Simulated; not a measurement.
# TiW3: a trial structure relaxed, part 2 of 2

Aim: relax a trial structure of TiW3 and see where it ends.

DFT PBE, scalar-relativistic, plane waves, PAW. The steps go on from the part before.

## Step 4: Spin check on a coarse mesh

input.yaml reads:

```yaml
crystal:
  lattice:
    - [4.0404929666, 0.0, 0.0]
    - [0.0, 4.0404929666, 0.0]
    - [0.0, 0.0, 4.0404929666]
  atoms:
    - { symbol: Ti, position: [0.0, 0.0, 0.0], spin: 1.0 }
    - { symbol: W, position: [0.5, 0.0, 0.5] }
    - { symbol: W, position: [0.0, 0.5, 0.5] }
    - { symbol: W, position: [0.5, 0.5, 0.0] }
basis:
  ecutwfc: 420
kpoints:
  mp_grid: { grid: [4, 4, 4] }
hamiltonian:
  xc: pbe
scf:
  occupations: { method: gaussian, width: 0.1 }
  lower_state_search: "off"
output:
  forces: true
  stress: true
  eigenvalues: true
  populations: true
magnetization:
  spin_polarized: true
```

Launch:

```bash
> dft run input.yaml --threads 1 --pin off --max-ram 2560MiB --backend cpu --events-out ev --progress --plain --runs-dir out
```

The log of the run (excerpt; [...] marks lines left out):

```text
[...]
SCF converged after 15 iterations
Magnetization: 0.0000 μB (27.0000 up, 27.0000 down)
Absolute magnetization: 0.0000 μB (∫|ρ↑−ρ↓|, with the PAW one-centre terms)
Spin contamination: 0.0000 ħ² per cell (⟨S²⟩ above its minimum at these occupations)
Per-site moments (μB) at R_I (Å): [(-4.3771800536904055e-8, 1.1785372401080068), (1.64824599564017e-7, 1.1785372401080068), (1.6482459930061636e-7, 1.1785372401080068), (1.6482459939442144e-7, 1.1785372401080068)]
Free energy (F): -33652.620521 eV
[...]
E sigma→0 (E₀):  -33652.615962 eV
Entropy (-TS):   -0.009117 eV (-2.279 meV/atom)
Fermi energy:    19.442139 eV
[...]
--- Forces (eV/Å), atoms counted from 1 ---
  atom   1  Ti    -0.00000000    -0.00000000     0.00000000
  atom   2  W      0.00000000    -0.00000000    -0.00000000
  atom   3  W      0.00000000     0.00000000    -0.00000000
  atom   4  W      0.00000000    -0.00000000     0.00000000
[...]
--- Stress (GPa, compression-positive) ---
       -0.362691      -0.000000       0.000000
       -0.000000      -0.362691       0.000000
        0.000000       0.000000      -0.362691
  P = ⅓ Tr σ = -0.3627 GPa (-3.627 kbar)
--- Band table (eV; the first three rows and the last of 20) ---
[...]
--- Löwdin populations: 4 sites ---
  site symbol       q [e]    m [muB]
     0     Ti     11.6732    -0.0000
     1      W     13.9388     0.0000
     2      W     13.9388     0.0000
     3      W     13.9388     0.0000
  spilling = 0.009451 (of n_electrons = 54.000000)
```

It took 5.4 s on 1 thread of Arm Neoverse V1, shared host; peak memory 0.33 GiB.

Per atom:

```csv
atom,Löwdin electrons
Ti1,11.67
W2,13.94
W3,13.94
W4,13.94
```

The Löwdin counts miss 0.51 of the 54 electrons, which the atomic orbitals do not span, so they are no charges.

The same cell is solved with trial moments on Ti. The largest site moment that stays is 0.00 μB and the cell's total 0.00 μB. The workflow keeps spin only above 0.25 μB on a site, so the next run goes without spin.

## Step 5: Final relaxation

The end of the coarse run is made exact in the group found at a tolerance of 0.06 Å and reduced to its primitive cell.

input.yaml reads:

```yaml
crystal:
  lattice:
    - [4.0404929666, 0.0, 0.0]
    - [0.0, 4.0404929666, 0.0]
    - [0.0, 0.0, 4.0404929666]
  atoms:
    - { symbol: Ti, position: [0.0, 0.0, 0.0] }
    - { symbol: W, position: [0.5, 0.0, 0.5] }
    - { symbol: W, position: [0.0, 0.5, 0.5] }
    - { symbol: W, position: [0.5, 0.5, 0.0] }
basis:
  ecutwfc: 420
kpoints:
  mp_grid: { grid: [12, 12, 12] }
hamiltonian:
  xc: pbe
scf:
  occupations: { method: gaussian, width: 0.1 }
output:
  forces: true
  stress: true
  eigenvalues: true
relax:
  adjacent_minimum: "off"
  f_tol: 0.01
  max_steps: 80
  cell: { stress_tol: 0.05 }
```

Launch:

```bash
> dft run input.yaml --threads 1 --pin off --max-ram 2560MiB --backend cpu --events-out ev --progress --plain --runs-dir out
```

The log of the run (excerpt; [...] marks lines left out):

```text
Warning: RAYON_NUM_THREADS=1 ignored (pool sized by the plan → 1); use --threads N
[...]
[... 4 set-up lines as earlier in the session ...]
[...]
Crystal: 4 atoms, lattice volume = 65.963 Å³
Basis set: ecut = 420 eV, 1309 PW (Γ), exchange–correlation on 60×60×60 points (8 copies of the dense FFT grid, shifted against one another)
Bands: 33, of which v1, the nominal top of the filled ones, is band 27 counted from 1 (26 counted from 0)
[... 1 set-up line as earlier in the session ...]
Space group: Pm-3m (ITA 221), of the structure as read, at distance tolerance 4.0e-5 Å
k-points: 84 of 1728
[...]
SCF iter   1: F=—  HF=-33652.583904 eV  |F-HF|=—  |Δ(HF+E_count)|=         —  Δρ=5.64e-3  dr2=4.65e-2  ethr=1.77e-3  ⟨swp⟩=4.3  Hψ=10592  notcnv=0
[...]
  atom   4  W      0.00000000     0.00000000    -0.00000000
[...]
--- Stress (GPa, compression-positive) ---
       -0.000614      -0.000000       0.000000
       -0.000000      -0.000614       0.000000
        0.000000       0.000000      -0.000614
  P = ⅓ Tr σ = -0.0006 GPa (-0.006 kbar)
--- Band table (eV; the first three rows and the last of 84) ---
[...]
--- Relaxed structure (3 steps of the walk, 2 accepted, 1 SCFs on fresh bases) ---
  F+E_penalty+E_count = -33652.57811219 eV   max|allowed force component| = 1.104e-29 eV/Å   (the final SCF, on the basis selected at the relaxed cell)
  cell:  # Å, volume = 66.0032 Å³
    - [4.0413052624679535, 6.419766481290786e-35, 0.0]
    - [6.419766481290786e-35, 4.0413052624679535, 0.0]
    - [0.0, 0.0, 4.0413052624679535]
  atoms:
    - { symbol: Ti, position: [-1.8980488119195774e-47, -1.524083804366649e-48, 4.741594058029577e-48] }
    - { symbol: W, position: [0.5, 1.2249280666352533e-47, 0.5] }
    - { symbol: W, position: [9.919966221507184e-48, 0.5, 0.5] }
    - { symbol: W, position: [0.5, 0.5, -1.580531352676526e-48] }
```

It took 40 s on 1 thread of Arm Neoverse V1, shared host; peak memory 0.44 GiB.

The steps of the relaxation:

```
step  E - E(step 1) (eV/cell)  largest force component (eV/Å)  pressure (GPa)  volume (Å³)
   1                   0.0000                          0.0000            0.14        65.96
   2                   0.0002                          0.0000           -0.40        66.12
   3                   0.0000                          0.0000            0.00        66.00
   4                   0.0000                          0.0000            0.00        66.00
```

Step 1 is the start. Step 4 repeats the geometry before it on a plane-wave basis chosen anew for that cell, so its energy need not be comparable with the rows above. Step 2 was tried and not accepted.

|  | before | after | change |
| --- | --- | --- | --- |
| a (Å) | 4.040 | 4.041 | 0.0 % |
| b (Å) | 4.040 | 4.041 | 0.0 % |
| c (Å) | 4.040 | 4.041 | 0.0 % |
| volume (Å³/atom) | 16.49 | 16.50 | +0.1 % |
| shortest distance (Å) | 2.857 | 2.858 | 0.0 % |
| space group (0.01 Å) | Pm-3m | Pm-3m | same |

The run keeps the 48 symmetry operations of the start, so it could not have lowered the symmetry.

## Step 6: What came out

The summary covers parts 1 to 2. Changes of volume or cell count from the first structure of part 1.

```
                              quantity                                                                      value
symmetry at the end (tolerance 0.05 Å)                                                space group Pm-3m (No. 221)
                     conventional cell  a = 4.041 Å, b = 4.041 Å, c = 4.041 Å, α = 90.00°, β = 90.00°, γ = 90.00°
                                volume                                                              16.50 Å³/atom
              energy over the elements                                                              +0.39 eV/atom
                       gap on the mesh                                                               none (metal)
```

The space group Pm-3m (No. 221) is kept, and the volume per atom shrinks by 1.6 % from the first guess. The formation energy is positive, so the separate elements lie lower. No finished test with a distortion of lower symmetry is shown, so the end may be a saddle point. The runs treat W without spin-orbit coupling. Other magnetic orders were not searched.
